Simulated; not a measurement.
**C8H18Cl2Si: single points with varied inputs**

How do the results and run time of C8H18Cl2Si respond when the settings are drawn wide?

The runs use an electronic-structure code, Gaussian basis; the settings change from run to run.

### 1 The relaxed structure

The structure was relaxed beforehand with PBE0-D4 in a triple-zeta def2 set.

29 atoms, charge 0, spin multiplicity 1.

Atoms are counted from 1 here; the program's logs count them from 0.

Bond lengths: C1–C2 1.521 Å, C1–H12 1.093 Å, C1–H13 1.095 Å, C1–H14 1.093 Å, C2–C3 1.522 Å, C2–C4 1.531 Å, C2–H15 1.096 Å, C3–H16 1.095 Å, C3–H17 1.093 Å, C3–H18 1.093 Å, C4–Si5 1.866 Å, C4–H19 1.096 Å, C4–H20 1.099 Å, Si5–Cl6 2.064 Å, Si5–Cl7 2.065 Å, Si5–C8 1.866 Å, C8–C9 1.532 Å, C8–H21 1.097 Å and more. Angles: C2–C1–H12 110.9°, C2–C1–H13 110.9°, C2–C1–H14 112.0°, H12–C1–H13 107.6°, H12–C1–H14 107.3°, H13–C1–H14 108.0°, C1–C2–C3 110.6°, C1–C2–C4 112.4°, C1–C2–H15 107.8°, C3–C2–C4 110.2°, C3–C2–H15 108.0°, C4–C2–H15 107.6°, C2–C3–H16 110.7°, C2–C3–H17 111.1°, C2–C3–H18 111.3°, H16–C3–H17 107.8°, H16–C3–H18 107.7°, H17–C3–H18 108.0° and more.

Geometry (Å):

```csv
atom,x (Å),y (Å),z (Å)
C1,-1.2292,1.3878,-1.2790
C2,0.1028,2.1070,-1.1263
C3,0.6587,2.5007,-2.4879
C4,1.1297,1.2731,-0.3558
Si5,0.7176,0.8010,1.4016
Cl6,-0.0900,2.4418,2.3584
Cl7,2.5050,0.3878,2.3490
C8,-0.4621,-0.6225,1.6558
C9,-0.3579,-1.8039,0.6861
C10,0.9926,-2.5009,0.7635
C11,-1.4871,-2.7925,0.9427
H12,-1.9378,1.9976,-1.8443
H13,-1.1033,0.4430,-1.8172
H14,-1.6887,1.1671,-0.3123
H15,-0.0747,3.0250,-0.5545
H16,0.8518,1.6132,-3.0990
H17,-0.0461,3.1338,-3.0332
H18,1.5988,3.0490,-2.3903
H19,2.0813,1.8135,-0.3042
H20,1.3442,0.3433,-0.9003
H21,-0.3308,-0.9706,2.6879
H22,-1.4707,-0.1962,1.6110
H23,-0.4817,-1.4174,-0.3331
H24,1.0257,-3.3557,0.0836
H25,1.1808,-2.8703,1.7760
H26,1.8196,-1.8362,0.5033
H27,-1.4115,-3.2095,1.9518
H28,-2.4649,-2.3127,0.8527
H29,-1.4519,-3.6244,0.2344
```

### 2 BHLYP/def2-TZVPD

This run has coordinates scaled by 0.96.

The input, in.yaml:

```yaml
crystal:
  periodic: [false, false, false]
  atoms:
    - {symbol: C, position_ang: [-1.180036, 1.332334, -1.227819]}
    - {symbol: C, position_ang: [0.098694, 2.022707, -1.081293]}
    - {symbol: C, position_ang: [0.632333, 2.400662, -2.388402]}
    - {symbol: C, position_ang: [1.084475, 1.222152, -0.341550]}
    - {symbol: Si, position_ang: [0.688893, 0.768925, 1.345492]}
    - {symbol: Cl, position_ang: [-0.086372, 2.344163, 2.264073]}
    - {symbol: Cl, position_ang: [2.404805, 0.372287, 2.255034]}
    - {symbol: C, position_ang: [-0.443604, -0.597628, 1.589588]}
    - {symbol: C, position_ang: [-0.343585, -1.731762, 0.658615]}
    - {symbol: C, position_ang: [0.952920, -2.400870, 0.732918]}
    - {symbol: C, position_ang: [-1.427607, -2.680756, 0.904989]}
    - {symbol: H, position_ang: [-1.860295, 1.917735, -1.770534]}
    - {symbol: H, position_ang: [-1.059150, 0.425254, -1.744534]}
    - {symbol: H, position_ang: [-1.621120, 1.120370, -0.299763]}
    - {symbol: H, position_ang: [-0.071757, 2.904024, -0.532283]}
    - {symbol: H, position_ang: [0.817775, 1.548632, -2.975045]}
    - {symbol: H, position_ang: [-0.044275, 3.008479, -2.911870]}
    - {symbol: H, position_ang: [1.534871, 2.927005, -2.294699]}
    - {symbol: H, position_ang: [1.998084, 1.741002, -0.292073]}
    - {symbol: H, position_ang: [1.290459, 0.329570, -0.864328]}
    - {symbol: H, position_ang: [-0.317530, -0.931796, 2.580372]}
    - {symbol: H, position_ang: [-1.411879, -0.188336, 1.546566]}
    - {symbol: H, position_ang: [-0.462414, -1.360675, -0.319743]}
    - {symbol: H, position_ang: [0.984640, -3.221454, 0.080234]}
    - {symbol: H, position_ang: [1.133551, -2.755441, 1.704963]}
    - {symbol: H, position_ang: [1.746807, -1.762725, 0.483205]}
    - {symbol: H, position_ang: [-1.355082, -3.081098, 1.873685]}
    - {symbol: H, position_ang: [-2.366284, -2.220168, 0.818561]}
    - {symbol: H, position_ang: [-1.393825, -3.479376, 0.225032]}
basis:
  gaussian: {orbitals: def2-TZVPD}
hamiltonian: {xc: {name: BHLYP}}
```

Started as:

```sh
$ dft run in.yaml --threads 11 --pin off --events-out ev --progress --plain --max-ram 174080MiB --backend cuda --devices 0, --max-vram 75GiB
```

Log:

```text
Functional definition: BHLYP
  name "BHLYP"
  cite "Becke, J. Chem. Phys. 98, 1372 (1993) doi:10.1063/1.464304"
  cite "Becke, Phys. Rev. A 38, 3098 (1988) doi:10.1103/PhysRevA.38.3098"
  cite "Lee, Yang & Parr, Phys. Rev. B 37, 785 (1988) doi:10.1103/PhysRevB.37.785"
  parameter a = 0.5
  exchange = (1 - a)*b88_x + a*exact_x
  correlation = lyp_c
3719 factors; their error is unknown
mean field evaluation 1: about -41495.7594 eV, gradient 9.1e1 eV
mean field evaluation 2: about -41497.9242 eV, gradient 8.3e1 eV
mean field evaluation 4: about -41514.3740 eV, gradient 3.4e0 eV
mean field evaluation 8: about -41514.3983 eV, gradient 4.6e-2 eV
mean field evaluation 16: about -41514.5108 eV, gradient 9.8e-5 eV
mean field -41514.51076957 eV, -1525.6301312354 hartree, gradient 3.4e-5 eV, S^2 0.000000; 0 other end points of the search recorded, 0 dependent functions left out
reference -41514.51107943 eV, -1525.6301426229 hartree; 57, 57 occupied and 536, 536 virtual orbitals, 3719 factors
Total energy: -41514.51107943 eV, -1525.6301426229 hartree
```

It took 3.1 s on 1 × H100 with 11 threads of AMD EPYC 7R13, shared host; peak host memory 1.2 GiB.

### 3 B3LYP5/def2-mTZVP

Options: atoms shaken by 0.03 Å, density fitting with def2-universal-jkfit, relativity set to scalar.

The input, in.yaml:

```yaml
crystal:
  periodic: [false, false, false]
  atoms:
    - {symbol: C, position_ang: [-1.221761, 1.423636, -1.252868]}
    - {symbol: C, position_ang: [0.147174, 2.074724, -1.190868]}
    - {symbol: C, position_ang: [0.665842, 2.529475, -2.479277]}
    - {symbol: C, position_ang: [1.085705, 1.266358, -0.296894]}
    - {symbol: Si, position_ang: [0.746698, 0.824688, 1.369570]}
    - {symbol: Cl, position_ang: [-0.116793, 2.434572, 2.392078]}
    - {symbol: Cl, position_ang: [2.495576, 0.441798, 2.339504]}
    - {symbol: C, position_ang: [-0.503126, -0.595429, 1.652755]}
    - {symbol: C, position_ang: [-0.319363, -1.797528, 0.697091]}
    - {symbol: C, position_ang: [1.031985, -2.517319, 0.742880]}
    - {symbol: C, position_ang: [-1.503329, -2.754809, 0.932381]}
    - {symbol: H, position_ang: [-1.975109, 1.997530, -1.837281]}
    - {symbol: H, position_ang: [-1.112339, 0.440380, -1.788748]}
    - {symbol: H, position_ang: [-1.726719, 1.168540, -0.327203]}
    - {symbol: H, position_ang: [-0.083562, 2.991566, -0.635417]}
    - {symbol: H, position_ang: [0.848947, 1.564878, -3.074995]}
    - {symbol: H, position_ang: [-0.072769, 3.220641, -3.044948]}
    - {symbol: H, position_ang: [1.598314, 3.053383, -2.426058]}
    - {symbol: H, position_ang: [2.089949, 1.814013, -0.293865]}
    - {symbol: H, position_ang: [1.329602, 0.309178, -0.943915]}
    - {symbol: H, position_ang: [-0.274715, -0.965121, 2.683295]}
    - {symbol: H, position_ang: [-1.491723, -0.183447, 1.577089]}
    - {symbol: H, position_ang: [-0.481409, -1.408933, -0.348419]}
    - {symbol: H, position_ang: [1.022867, -3.405660, 0.096377]}
    - {symbol: H, position_ang: [1.233062, -2.850877, 1.765114]}
    - {symbol: H, position_ang: [1.815304, -1.820439, 0.528859]}
    - {symbol: H, position_ang: [-1.382548, -3.189398, 1.966101]}
    - {symbol: H, position_ang: [-2.411757, -2.282183, 0.841537]}
    - {symbol: H, position_ang: [-1.488084, -3.618358, 0.232371]}
basis:
  gaussian: {orbitals: def2-mTZVP, fitting: {mean_field: def2-universal-jkfit}}
hamiltonian: {xc: {name: B3LYP5}, pseudopotentials: {relativity: scalar}}
```

The command is unchanged.

Log, shortened:

```text
Functional definition: B3LYP5
  name "B3LYP5"
  cite "Stephens, Devlin, Chabalowski & Frisch, J. Phys. Chem. 98, 11623 (1994) doi:10.1021/j100096a001"
  cite "Becke, Phys. Rev. A 38, 3098 (1988) doi:10.1103/PhysRevA.38.3098"
  cite "Lee, Yang & Parr, Phys. Rev. B 37, 785 (1988) doi:10.1103/PhysRevB.37.785"
  cite "Vosko, Wilk & Nusair, Can. J. Phys. 58, 1200 (1980) doi:10.1139/p80-159"
[...]
1308 factors; integrals over basis functions are off by at most 4.3e-1 eV
[...]
mean field -41594.63715669 eV, -1528.5747216506 hartree, gradient 1.8e-5 eV, S^2 0.000000; 0 other end points of the search recorded, 0 dependent functions left out
reference -41594.63759370 eV, -1528.5747377105 hartree; 57, 57 occupied and 215, 215 virtual orbitals, 1308 factors
Total energy: -41594.63759370 eV, -1528.5747377105 hartree
Relativity: scalar
```

Run time: 2.3 s. Hardware: 1 × H100 with 11 threads of AMD EPYC 7R13, shared host; peak host memory 0.82 GiB.

### 4 PBE/cc-pVTZ

Set apart from the defaults: multiplicity 3, atoms shaken by 0.03 Å, density fitting with cc-pVTZ-jkfit, finite nuclei, D3(BJ) with three-body dispersion.

The input, in.yaml:

```yaml
crystal:
  periodic: [false, false, false]
  atoms:
    - {symbol: C, position_ang: [-1.275251, 1.387141, -1.228139]}
    - {symbol: C, position_ang: [0.102522, 2.083381, -1.067455]}
    - {symbol: C, position_ang: [0.673219, 2.515928, -2.448916]}
    - {symbol: C, position_ang: [1.085684, 1.189165, -0.364200]}
    - {symbol: Si, position_ang: [0.758837, 0.817862, 1.421790]}
    - {symbol: Cl, position_ang: [-0.037468, 2.462306, 2.327337]}
    - {symbol: Cl, position_ang: [2.474444, 0.393197, 2.290247]}
    - {symbol: C, position_ang: [-0.444400, -0.659146, 1.649039]}
    - {symbol: C, position_ang: [-0.384510, -1.800216, 0.656324]}
    - {symbol: C, position_ang: [1.020571, -2.480329, 0.741013]}
    - {symbol: C, position_ang: [-1.472745, -2.827478, 0.961082]}
    - {symbol: H, position_ang: [-1.927816, 1.975491, -1.841593]}
    - {symbol: H, position_ang: [-1.078438, 0.426299, -1.818283]}
    - {symbol: H, position_ang: [-1.684272, 1.150820, -0.296534]}
    - {symbol: H, position_ang: [-0.047248, 3.008793, -0.533519]}
    - {symbol: H, position_ang: [0.836153, 1.586988, -3.121122]}
    - {symbol: H, position_ang: [-0.009385, 3.121683, -3.049445]}
    - {symbol: H, position_ang: [1.579871, 3.070151, -2.393311]}
    - {symbol: H, position_ang: [2.083252, 1.879260, -0.307838]}
    - {symbol: H, position_ang: [1.335195, 0.320941, -0.897283]}
    - {symbol: H, position_ang: [-0.351220, -0.948896, 2.655755]}
    - {symbol: H, position_ang: [-1.456573, -0.185149, 1.632110]}
    - {symbol: H, position_ang: [-0.481804, -1.436201, -0.317369]}
    - {symbol: H, position_ang: [1.041858, -3.365112, 0.064569]}
    - {symbol: H, position_ang: [1.237070, -2.896602, 1.751841]}
    - {symbol: H, position_ang: [1.793394, -1.847317, 0.582954]}
    - {symbol: H, position_ang: [-1.397541, -3.210308, 1.977057]}
    - {symbol: H, position_ang: [-2.500958, -2.293167, 0.838236]}
    - {symbol: H, position_ang: [-1.459982, -3.611988, 0.237410]}
basis:
  gaussian: {orbitals: cc-pVTZ, fitting: {mean_field: cc-pVTZ-jkfit}, nuclear_model: gaussian}
magnetization: {spin_polarized: true, initial_magnetization: 2}
hamiltonian: {xc: {name: PBE}, dispersion: d3bjatm}
output: {forces: true}
```

Same command.

Log:

```text
Functional definition: PBE
  name "PBE"
  cite "Perdew, Burke & Ernzerhof, Phys. Rev. Lett. 77, 3865 (1996) doi:10.1103/PhysRevLett.77.3865"
  parent pbe
  parameter kappa = 0.804
  parameter beta = 0.06672455060314922
  exchange = pbe_x(kappa = kappa, mu = beta*pi^2/3)
  correlation = pbe_c(beta = beta)
1535 factors; integrals over basis functions are off by at most 6.8e-1 eV
mean field evaluation 1: about -41441.9270 eV, gradient 9.3e1 eV
mean field evaluation 2: about -41081.3180 eV, gradient 2.5e2 eV
mean field evaluation 4: about -41468.5350 eV, gradient 5.1e1 eV
mean field evaluation 8: about -41486.8840 eV, gradient 2.9e0 eV
mean field evaluation 16: about -41486.9453 eV, gradient 6.7e-2 eV
mean field evaluation 32: about -41486.9454 eV, gradient 3.7e-5 eV
mean field evaluation 64: about -41486.7270 eV, gradient 3.5e0 eV
mean field evaluation 96: about -41486.5238 eV, gradient 1.0e0 eV
mean field -41486.94535795 eV, -1524.6171210432 hartree, gradient 6.6e-6 eV, S^2 2.002041; 10 other end points of the search recorded, 0 dependent functions left out
the calculation of the forces begins
reference -41486.94542543 eV, -1524.6171235231 hartree; 58, 56 occupied and 536, 538 virtual orbitals, 1535 factors
Total energy: -41487.89969046 eV, -1524.6521921161 hartree
Atom 0 at    -1.275251     1.387141    -1.228139 Å, force     2.176507    -0.811347    -2.397924 eV/Å
Atom 1 at     0.102522     2.083381    -1.067455 Å, force    -1.225942    -0.326738    -0.676604 eV/Å
Atom 2 at     0.673219     2.515928    -2.448916 Å, force    -0.454434    -2.183220    -1.582941 eV/Å
Atom 3 at     1.085684     1.189165    -0.364200 Å, force     1.536518     2.954413    -0.461834 eV/Å
Atom 4 at     0.758837     0.817862     1.421790 Å, force    -1.444097    -0.398823    -1.293801 eV/Å
Atom 5 at    -0.037468     2.462306     2.327337 Å, force    -0.595087     1.934081     1.560960 eV/Å
Atom 6 at     2.474444     0.393197     2.290247 Å, force     2.099087    -0.395204     1.393054 eV/Å
Atom 7 at    -0.444400    -0.659146     1.649039 Å, force    -1.938963    -0.057399    -1.719126 eV/Å
Atom 8 at    -0.384510    -1.800216     0.656324 Å, force     2.093596    -1.055440     2.304326 eV/Å
Atom 9 at     1.020571    -2.480329     0.741013 Å, force    -2.849874    -2.939133     0.840483 eV/Å
Atom 10 at    -1.472745    -2.827478     0.961082 Å, force    -2.007512     2.057037     0.032929 eV/Å
Atom 11 at    -1.927816     1.975491    -1.841593 Å, force    -0.723197     0.667508    -0.342740 eV/Å
Atom 12 at    -1.078438     0.426299    -1.818283 Å, force    -0.311132     0.740646     0.655586 eV/Å
Atom 13 at    -1.684272     1.150820    -0.296534 Å, force    -0.821109    -0.369814     1.707946 eV/Å
Atom 14 at    -0.047248     3.008793    -0.533519 Å, force     0.033946     0.460658     0.608443 eV/Å
Atom 15 at     0.836153     1.586988    -3.121122 Å, force     0.054269     0.998340     0.982742 eV/Å
Atom 16 at    -0.009385     3.121683    -3.049445 Å, force    -0.590131     0.217443     0.349594 eV/Å
Atom 17 at     1.579871     3.070151    -2.393311 Å, force     1.184412     0.405543     0.365516 eV/Å
Atom 18 at     2.083252     1.879260    -0.307838 Å, force    -0.925099    -0.992414     0.380703 eV/Å
Atom 19 at     1.335195     0.320941    -0.897283 Å, force     0.139647    -1.918596    -1.140765 eV/Å
Atom 20 at    -0.351220    -0.948896     2.655755 Å, force     0.759942    -0.673307     1.797048 eV/Å
Atom 21 at    -1.456573    -0.185149     1.632110 Å, force     0.475576     0.029041    -0.217039 eV/Å
Atom 22 at    -0.481804    -1.436201    -0.317369 Å, force    -0.426038     0.741675    -1.912387 eV/Å
Atom 23 at     1.041858    -3.365112     0.064569 Å, force     0.193883     0.519492     0.084140 eV/Å
Atom 24 at     1.237070    -2.896602     1.751841 Å, force    -0.447727     0.145196    -0.181458 eV/Å
Atom 25 at     1.793394    -1.847317     0.582954 Å, force     2.536619     2.239639    -1.055414 eV/Å
Atom 26 at    -1.397541    -3.210308     1.977057 Å, force     0.016564    -0.194692     0.198202 eV/Å
Atom 27 at    -2.500958    -2.293167     0.838236 Å, force     1.323473    -0.894022     0.341228 eV/Å
Atom 28 at    -1.459982    -3.611988     0.237410 Å, force     0.136303    -0.900565    -0.620867 eV/Å
Dipole moment:    -0.242048    -0.540521    -0.040177 e Å
```

Run time: 12 s. Hardware: 1 × H100 with 11 threads of AMD EPYC 7R13, shared host; peak host memory 1.6 GiB.

Largest force 4.179 eV/Å, dipole 2.85 D, ⟨S²⟩ 2.002.

### 5 BHLYP/aug-pcseg-2

Set apart from the defaults: coordinates scaled by 1.25, D3(BJ) dispersion, the search for lower states set to full.

The input, in.yaml:

```yaml
crystal:
  periodic: [false, false, false]
  atoms:
    - {symbol: C, position_ang: [-1.536506, 1.734810, -1.598723]}
    - {symbol: C, position_ang: [0.128508, 2.633732, -1.407933]}
    - {symbol: C, position_ang: [0.823350, 3.125862, -3.109898]}
    - {symbol: C, position_ang: [1.412076, 1.591344, -0.444726]}
    - {symbol: Si, position_ang: [0.896996, 1.001205, 1.751943]}
    - {symbol: Cl, position_ang: [-0.112463, 3.052295, 2.948012]}
    - {symbol: Cl, position_ang: [3.131257, 0.484749, 2.936242]}
    - {symbol: C, position_ang: [-0.577609, -0.778162, 2.069776]}
    - {symbol: C, position_ang: [-0.447377, -2.254899, 0.857571]}
    - {symbol: C, position_ang: [1.240782, -3.126132, 0.954320]}
    - {symbol: C, position_ang: [-1.858863, -3.490568, 1.178371]}
    - {symbol: H, position_ang: [-2.422259, 2.497050, -2.305383]}
    - {symbol: H, position_ang: [-1.379102, 0.553716, -2.271529]}
    - {symbol: H, position_ang: [-2.110834, 1.458815, -0.390316]}
    - {symbol: H, position_ang: [-0.093434, 3.781282, -0.693077]}
    - {symbol: H, position_ang: [1.064811, 2.016448, -3.873757]}
    - {symbol: H, position_ang: [-0.057650, 3.917290, -3.791497]}
    - {symbol: H, position_ang: [1.998530, 3.811204, -2.987889]}
    - {symbol: H, position_ang: [2.601672, 2.266930, -0.380303]}
    - {symbol: H, position_ang: [1.680285, 0.429127, -1.125427]}
    - {symbol: H, position_ang: [-0.413451, -1.213276, 3.359859]}
    - {symbol: H, position_ang: [-1.838384, -0.245229, 2.013758]}
    - {symbol: H, position_ang: [-0.602102, -1.771712, -0.416332]}
    - {symbol: H, position_ang: [1.282083, -4.194601, 0.104471]}
    - {symbol: H, position_ang: [1.475978, -3.587814, 2.220004]}
    - {symbol: H, position_ang: [2.274488, -2.295215, 0.629173]}
    - {symbol: H, position_ang: [-1.764429, -4.011847, 2.439695]}
    - {symbol: H, position_ang: [-3.081099, -2.890843, 1.065834]}
    - {symbol: H, position_ang: [-1.814877, -4.530437, 0.293010]}
basis:
  gaussian: {orbitals: aug-pcseg-2}
hamiltonian: {xc: {name: BHLYP}, dispersion: d3bj}
scf: {lower_state_search: full}
```

The command is unchanged.

Log:

```text
Functional definition: BHLYP
  name "BHLYP"
  cite "Becke, J. Chem. Phys. 98, 1372 (1993) doi:10.1063/1.464304"
  cite "Becke, Phys. Rev. A 38, 3098 (1988) doi:10.1103/PhysRevA.38.3098"
  cite "Lee, Yang & Parr, Phys. Rev. B 37, 785 (1988) doi:10.1103/PhysRevB.37.785"
  parameter a = 0.5
  exchange = (1 - a)*b88_x + a*exact_x
  correlation = lyp_c
4146 factors; their error is unknown
mean field evaluation 1: about -41476.8240 eV, gradient 5.8e1 eV
mean field evaluation 2: about -41473.3240 eV, gradient 6.8e1 eV
mean field evaluation 4: about -41487.0296 eV, gradient 3.9e0 eV
mean field evaluation 8: about -41487.0766 eV, gradient 9.8e-2 eV
mean field evaluation 16: about -41487.4461 eV, gradient 3.6e-4 eV
mean field -41487.44607086 eV, -1524.6355219033 hartree, gradient 6.2e-5 eV, S^2 0.000000; 0 other end points of the search recorded, 0 dependent functions left out
reference -41487.44646505 eV, -1524.6355363895 hartree; 57, 57 occupied and 875, 875 virtual orbitals, 4146 factors
Total energy: -41488.52466131 eV, -1524.6751593712 hartree
```

Run time: 4.2 s. Hardware: 1 × H100 with 11 threads of AMD EPYC 7R13, shared host; peak host memory 1.5 GiB.

### 6 SPW92/def2-mTZVPP

This run has a grid of angular degree 23.

The input, in.yaml:

```yaml
crystal:
  periodic: [false, false, false]
  atoms:
    - {symbol: C, position_ang: [-1.229205, 1.387848, -1.278978]}
    - {symbol: C, position_ang: [0.102806, 2.106986, -1.126347]}
    - {symbol: C, position_ang: [0.658680, 2.500690, -2.487918]}
    - {symbol: C, position_ang: [1.129661, 1.273075, -0.355781]}
    - {symbol: Si, position_ang: [0.717596, 0.800964, 1.401554]}
    - {symbol: Cl, position_ang: [-0.089971, 2.441836, 2.358410]}
    - {symbol: Cl, position_ang: [2.505005, 0.387799, 2.348993]}
    - {symbol: C, position_ang: [-0.462088, -0.622529, 1.655821]}
    - {symbol: C, position_ang: [-0.357901, -1.803919, 0.686057]}
    - {symbol: C, position_ang: [0.992625, -2.500906, 0.763456]}
    - {symbol: C, position_ang: [-1.487090, -2.792454, 0.942697]}
    - {symbol: H, position_ang: [-1.937807, 1.997640, -1.844307]}
    - {symbol: H, position_ang: [-1.103282, 0.442973, -1.817223]}
    - {symbol: H, position_ang: [-1.688667, 1.167052, -0.312253]}
    - {symbol: H, position_ang: [-0.074747, 3.025026, -0.554461]}
    - {symbol: H, position_ang: [0.851849, 1.613159, -3.099005]}
    - {symbol: H, position_ang: [-0.046120, 3.133832, -3.033197]}
    - {symbol: H, position_ang: [1.598824, 3.048963, -2.390311]}
    - {symbol: H, position_ang: [2.081338, 1.813544, -0.304243]}
    - {symbol: H, position_ang: [1.344228, 0.343302, -0.900342]}
    - {symbol: H, position_ang: [-0.330760, -0.970621, 2.687887]}
    - {symbol: H, position_ang: [-1.470707, -0.196183, 1.611006]}
    - {symbol: H, position_ang: [-0.481681, -1.417369, -0.333066]}
    - {symbol: H, position_ang: [1.025667, -3.355681, 0.083577]}
    - {symbol: H, position_ang: [1.180783, -2.870251, 1.776004]}
    - {symbol: H, position_ang: [1.819591, -1.836172, 0.503338]}
    - {symbol: H, position_ang: [-1.411544, -3.209477, 1.951756]}
    - {symbol: H, position_ang: [-2.464879, -2.312675, 0.852667]}
    - {symbol: H, position_ang: [-1.451901, -3.624350, 0.234408]}
basis:
  gaussian: {orbitals: def2-mTZVPP, final_grid: {core_spheres: 8, valence_spheres: 7, degree: 23}}
hamiltonian: {xc: {name: SPW92}}
```

The command is unchanged.

Log:

```text
Functional definition: SPW92
  name "SPW92"
  cite "Dirac, Proc. Camb. Phil. Soc. 26, 376 (1930) doi:10.1017/S0305004100016108"
  cite "Slater, Phys. Rev. 81, 385 (1951) doi:10.1103/PhysRev.81.385"
  cite "Perdew & Wang, Phys. Rev. B 45, 13244 (1992) doi:10.1103/PhysRevB.45.13244"
  exchange = slater_x
  correlation = pw_c
3284 factors; their error is unknown
mean field evaluation 1: about -41287.9996 eV, gradient 1.3e2 eV
mean field evaluation 2: about -41186.1009 eV, gradient 2.3e2 eV
mean field evaluation 4: about -41325.5829 eV, gradient 2.0e1 eV
mean field evaluation 8: about -41326.4425 eV, gradient 4.7e-1 eV
mean field evaluation 16: about -41326.3710 eV, gradient 1.8e-3 eV
mean field -41326.37095490 eV, -1518.7161205722 hartree, gradient 4.7e-5 eV, S^2 0.000000; 0 other end points of the search recorded, 0 dependent functions left out
reference -41326.37101471 eV, -1518.7161227704 hartree; 57, 57 occupied and 266, 266 virtual orbitals, 3284 factors
Total energy: -41326.37101471 eV, -1518.7161227704 hartree
```

Run time: 1.8 s. Hardware: 1 × H100 with 11 threads of AMD EPYC 7R13, shared host; peak host memory 0.93 GiB.

[end of part 1 of 2]
